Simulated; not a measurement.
A run of the program is set up as follows.

input.yaml

```yaml
crystal:
  lattice:
    - [1.5824522667, 0.9136292421, 5.1917773755]
    - [-1.5824522667, 0.9136292421, 5.1917773755]
    - [0.0, -1.8272584843, 5.1917773755]
  atoms:
    - { symbol: Ta, position: [0.255902, 0.255902, 0.255902] }
    - { symbol: Nb, position: [0.742451, 0.742451, 0.742451] }
    - { symbol: "N", position: [0.503931, 0.503931, 0.503931] }
    - { symbol: C, position: [0.997717, 0.997717, 0.997717] }
hamiltonian:
  xc: pbesol
  pseudopotentials: { kind: paw }
kpoints:
  mp_grid: { grid: [10, 10, 10] }
  band_path:
    path:
      - [[0.0, 0.0, 0.0], [0.5, 0.0, 0.0], [0.5, 0.1873117481, -0.1873117481]]
      - [[0.8126882519, 0.5, 0.1873117481], [0.5, 0.5, 0.5], [0.0, 0.0, 0.0], [0.3436558741, 0.0, -0.3436558741]]
      - [[0.6563441259, 0.3436558741, 0.0], [0.5, 0.5, 0.0], [0.6563441259, 0.6563441259, 0.1873117481], [0.5, 0.5, 0.5]]
      - [[0.5, 0.0, 0.0], [0.8126882519, 0.3436558741, 0.3436558741]]
    npoints: 14
scf:
  occupations: { method: fermi_dirac, width: 0.05 }
  n_extra_bands: 10
output:
  forces: true
  stress: true
  eigenvalues: true
  fatbands: true
  write_density: true
  write_potential: true
  elf: true
  volumetric_format: npy
```

Potentials or basis: built-in PAW.

Command:

```console
$ dft run input.yaml --threads 2 --pin off --max-ram 5632MiB --backend cpu --events-out ev --progress --plain --runs-dir out
```

Q: Estimate the band gap on the k mesh.

A: None (metal or under the smearing width).

Q: What does it give for the pressure?

A: -11.1 GPa.

Q: Predict the largest force.

A: 0.198 eV/Å.

Stress tensor (GPa, compression positive):
```
-11.06   0.00   0.00
  0.00 -11.06   0.00
  0.00   0.00 -11.15
```

Caveat: the pressure holds a Pulay correction of +0.4 GPa for the finite cutoff; spin-orbit coupling is left out, which moves the levels of the heavy elements; the PAW data sets come from PBE, with cores solved anew for the run's functional, which leaves a small shift of forces and pressure.
